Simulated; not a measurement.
# NbAs: symmetry broken, then relaxed

Aim: for NbAs, disturb the structure and relax it again and break the symmetry and see whether a relaxation comes back.

Computed with an electronic-structure code (DFT LDA, scalar-relativistic, plane waves, PAW, unless a step's input says otherwise).

2 further runs of the same task are left out: 2 set aside as unsound or not needed.

### Step 1. The structure to begin with

Symmetry: I4_1md, No. 109, tetragonal system. The conventional cell has a = 3.418 Å, b = 3.418 Å, c = 11.528 Å, α = 90.00°, β = 90.00°, γ = 90.00°. Nb (site symmetry 2mm) has 6 As at 2.59 Å in its first shell of neighbours. Around As (site symmetry 2mm) lie 6 Nb at 2.59 Å.

Structure file:

```cif
data_structure
_symmetry_space_group_name_H-M 'I4_1md'
_symmetry_Int_Tables_number 109
_cell_length_a 3.4179
_cell_length_b 3.4179
_cell_length_c 11.5285
_cell_angle_alpha 90.000
_cell_angle_beta 90.000
_cell_angle_gamma 90.000
_cell_volume 134.68
loop_
_atom_site_label
_atom_site_type_symbol
_atom_site_symmetry_multiplicity
_atom_site_Wyckoff_symbol
_atom_site_fract_x
_atom_site_fract_y
_atom_site_fract_z
_atom_site_occupancy
Nb1 Nb 4 a 0.50000 0.50000 0.99874 1
As1 As 4 a 0.00000 0.00000 0.91726 1
```

This cell was relaxed beforehand with the same method: volume 16.83 Å³/atom, gap on the mesh none (metal).

### Step 2. The reference: the undisturbed cell on the scan's mesh

input.yaml reads:

```yaml
crystal:
  lattice:
    - [-1.7089437786, 1.7089437786, 5.7642489817]
    - [1.7089437786, -1.7089437786, 5.7642489817]
    - [1.7089437786, 1.7089437786, -5.7642489817]
  atoms:
    - { symbol: Nb, position: [0.7487445729, 0.7487445729, 0.0] }
    - { symbol: Nb, position: [0.4987445729, 0.9987445729, 0.5] }
    - { symbol: As, position: [0.1672554271, 0.1672554271, 0.0] }
    - { symbol: As, position: [0.9172554271, 0.4172554271, 0.5] }
basis:
  ecutwfc: 420
kpoints:
  mp_grid: { grid: [14, 14, 14] }
hamiltonian:
  xc: lda
scf:
  occupations: { method: gaussian, width: 0.15 }
output:
  forces: true
  stress: true
  eigenvalues: true
```

Run with:

```sh
> dft run input.yaml --threads 2 --pin off --max-ram 5120MiB --backend cpu --events-out ev --progress --plain --runs-dir out
```

What it wrote, shortened:

```text
Warning: RAYON_NUM_THREADS=2 ignored (pool sized by the plan → 2); use --threads N
[...]
Pseudopotentials: kind: paw
Pseudopotential: Nb, paw, valence charge 13, recommended cutoff 420 eV (normal), Nb.paw
Pseudopotential: As, paw, valence charge 15, recommended cutoff 420 eV (normal), As.paw
Functional definition: SPW92
[...]
Crystal: 4 atoms, lattice volume = 67.338 Å³
Basis set: ecut = 420 eV, 1323 PW (Γ), FFT grids on a1+a3, a2+a3, a3
Bands: 34, of which v1, the nominal top of the filled ones, is band 28 counted from 1 (27 counted from 0)
Symmetry: 8 space group operations
Space group: I41md (ITA 109), of the structure as read, at distance tolerance 4.1e-5 Å
k-points: 244 of 2744 (time reversal used)
[...]
SCF converged after 7 iterations
Free energy (F): -18435.626920 eV
[...]
E sigma→0 (E₀):  -18435.623514 eV
Entropy (-TS):   -0.006813 eV (-1.703 meV/atom)
Fermi energy:    16.638943 eV
[...]
--- Forces (eV/Å), atoms counted from 1 ---
  atom   1  Nb    -0.00000000     0.00000000     0.00154932
  atom   2  Nb     0.00000000     0.00000000     0.00154932
  atom   3  As    -0.00000000     0.00000000    -0.00156357
  atom   4  As     0.00000000    -0.00000000    -0.00156357
[...]
--- Stress (GPa, compression-positive) ---
       -0.018405       0.000000      -0.000000
        0.000000      -0.018405       0.000000
       -0.000000       0.000000       0.018797
  P = ⅓ Tr σ = -0.0060 GPa (-0.060 kbar)
--- Band table (eV; the first three rows and the last of 244) ---
[...]
```

It took 12 s on 2 threads of Intel Xeon 6975P-C (Granite Rapids), shared host; peak memory 0.69 GiB.

Reference values: F = -18435.6269 eV; pressure -0.01 GPa; largest force 0.002 eV/Å; gap on the mesh none (metal).

### Step 3. Changing settings: xc_grid 3, hubbard.sites [{species: Nb, l: d, u_eff: 1.0}], hubbard.double_counting fll, chi_scale 0.1

input.yaml, as its differences from that of step 2:

```diff
@@ -12,2 +12,3 @@
   ecutwfc: 420
+  xc_grid: 3
 kpoints:
@@ -16,7 +17,9 @@
   xc: lda
+  hubbard: { sites: [{ species: Nb, l: d, u_eff: 1.0 }], double_counting: fll }
 scf:
   occupations: { method: gaussian, width: 0.15 }
+  initial_density: { chi_scale: 0.1 }
 output:
   forces: true
+  eigenvalues: true
   stress: true
-  eigenvalues: true
```

Run with:

```sh
> dft run input.yaml --threads 2 --pin off --max-ram 5120MiB --backend cpu --events-out ev --progress --plain --runs-dir out
```

What it wrote, shortened:

```text
Warning: RAYON_NUM_THREADS=2 ignored (pool sized by the plan → 2); use --threads N
[...]
Nb: projections on atomic orbitals take those of the free atom [Ar 3d10] 4s2 4p6 4d4 5s1, of charge +0.00 (hamiltonian.pseudopotentials.projection_atoms); the dataset's partial waves leave at most 4.9e-6 of an orbital's norm unspanned inside its sphere
[...]
  atom   1  Nb    -0.00000000     0.00000000     0.00321348
  atom   2  Nb     0.00000000     0.00000000     0.00321348
  atom   3  As    -0.00000000     0.00000000    -0.00320964
  atom   4  As     0.00000000    -0.00000000    -0.00320964
[...]
--- Stress (GPa, compression-positive) ---
        0.296622      -0.000000      -0.000000
       -0.000000       0.296622       0.000000
       -0.000000      -0.000000       0.351701
  P = ⅓ Tr σ = 0.3150 GPa (3.150 kbar)
--- Band table (eV; the first three rows and the last of 244) ---
[...]
Occupation matrices written to <dir>
```

Run time: 18 s. Hardware: 2 threads of Intel Xeon 6975P-C (Granite Rapids), shared host; peak memory 0.99 GiB.

| run | ending | energy change | pressure (GPa) | gap (eV) | force (eV/Å) | cycles | time |
| --- | --- | --- | --- | --- | --- | --- | --- |
| step 2 | converged | 0 | 0.0 | 0.00 | 0.00 | 7 | 12 s |
| variant | converged | +616.7 meV/atom (Hubbard term changed: no physical gain or loss) | 0.3 | 0.00 | 0.00 | 8 | 18 s |

Changing the numerical grids, Hubbard U, double counting of the Hubbard term and start moves the energy by +616.7 meV/atom, and the pressure goes from 0.0 to 0.3 GPa. The U term adds an energy of its own, so the shift says nothing about which run is better. Cost: 8 SCF cycles against 7, 18 s against 12 s.

### Step 4. Breaking the symmetry

All atoms moved at random, sigma 0.05 Å a component. Displacements in the unstrained cell, with the mean shift removed:

| atom | ux (Å) | uy (Å) | uz (Å) |
| --- | --- | --- | --- |
| Nb1 | 0.069 | -0.009 | -0.004 |
| Nb2 | 0.054 | 0.016 | 0.002 |
| As3 | -0.081 | 0.001 | 0.105 |
| As4 | -0.042 | -0.008 | -0.103 |

### Step 5. Single point of the disturbed structure

input.yaml reads:

```yaml
crystal:
  lattice:
    - [-1.7089437786, 1.7089437786, 5.7642489817]
    - [1.7089437786, -1.7089437786, 5.7642489817]
    - [1.7089437786, 1.7089437786, -5.7642489817]
  atoms:
    - { symbol: Nb, position: [0.7457895028, 0.7686441733, 0.0176789597] }
    - { symbol: Nb, position: [0.5037490435, 1.0146510152, 0.5204801855] }
    - { symbol: As, position: [0.1765445549, 0.1526633443, -0.0235062569] }
    - { symbol: As, position: [0.9059168988, 0.3960414673, 0.4853471117] }
basis:
  ecutwfc: 420
kpoints:
  mp_grid: { grid: [14, 14, 14] }
hamiltonian:
  xc: lda
scf:
  occupations: { method: gaussian, width: 0.15 }
output:
  forces: true
  stress: true
  eigenvalues: true
```

Run with:

```sh
> dft run input.yaml --threads 2 --pin off --max-ram 5120MiB --backend cpu --events-out ev --progress --plain --runs-dir out
```

What it wrote, shortened:

```text
Warning: RAYON_NUM_THREADS=2 ignored (pool sized by the plan → 2); use --threads N
[...]
[... 4 set-up lines as earlier in the session ...]
[...]
Crystal: 4 atoms, lattice volume = 67.338 Å³
Basis set: ecut = 420 eV, 1323 PW (Γ), FFT grids on a1+a3, a2+a3, a3
[...]
--- Forces (eV/Å), atoms counted from 1 ---
  atom   1  Nb    -2.32673224     0.18478173    -0.06503882
  atom   2  Nb    -0.76026798    -0.29778505     0.03876726
  atom   3  As     1.68006141    -0.07530863    -1.91540021
  atom   4  As     1.40693346     0.18831155     1.94165335
[...]
--- Stress (GPa, compression-positive) ---
        3.584252       0.053827      -1.271737
        0.053827       1.292660       0.176426
       -1.271737       0.176426       1.767667
  P = ⅓ Tr σ = 2.2149 GPa (22.149 kbar)
--- Band table (eV; the first three rows and the last of 1376) ---
[...]
```

Run time: 72 s. Hardware: 2 threads of Intel Xeon 6975P-C (Granite Rapids), shared host; peak memory 2.3 GiB.

(Part 1 of 3 ends here.)
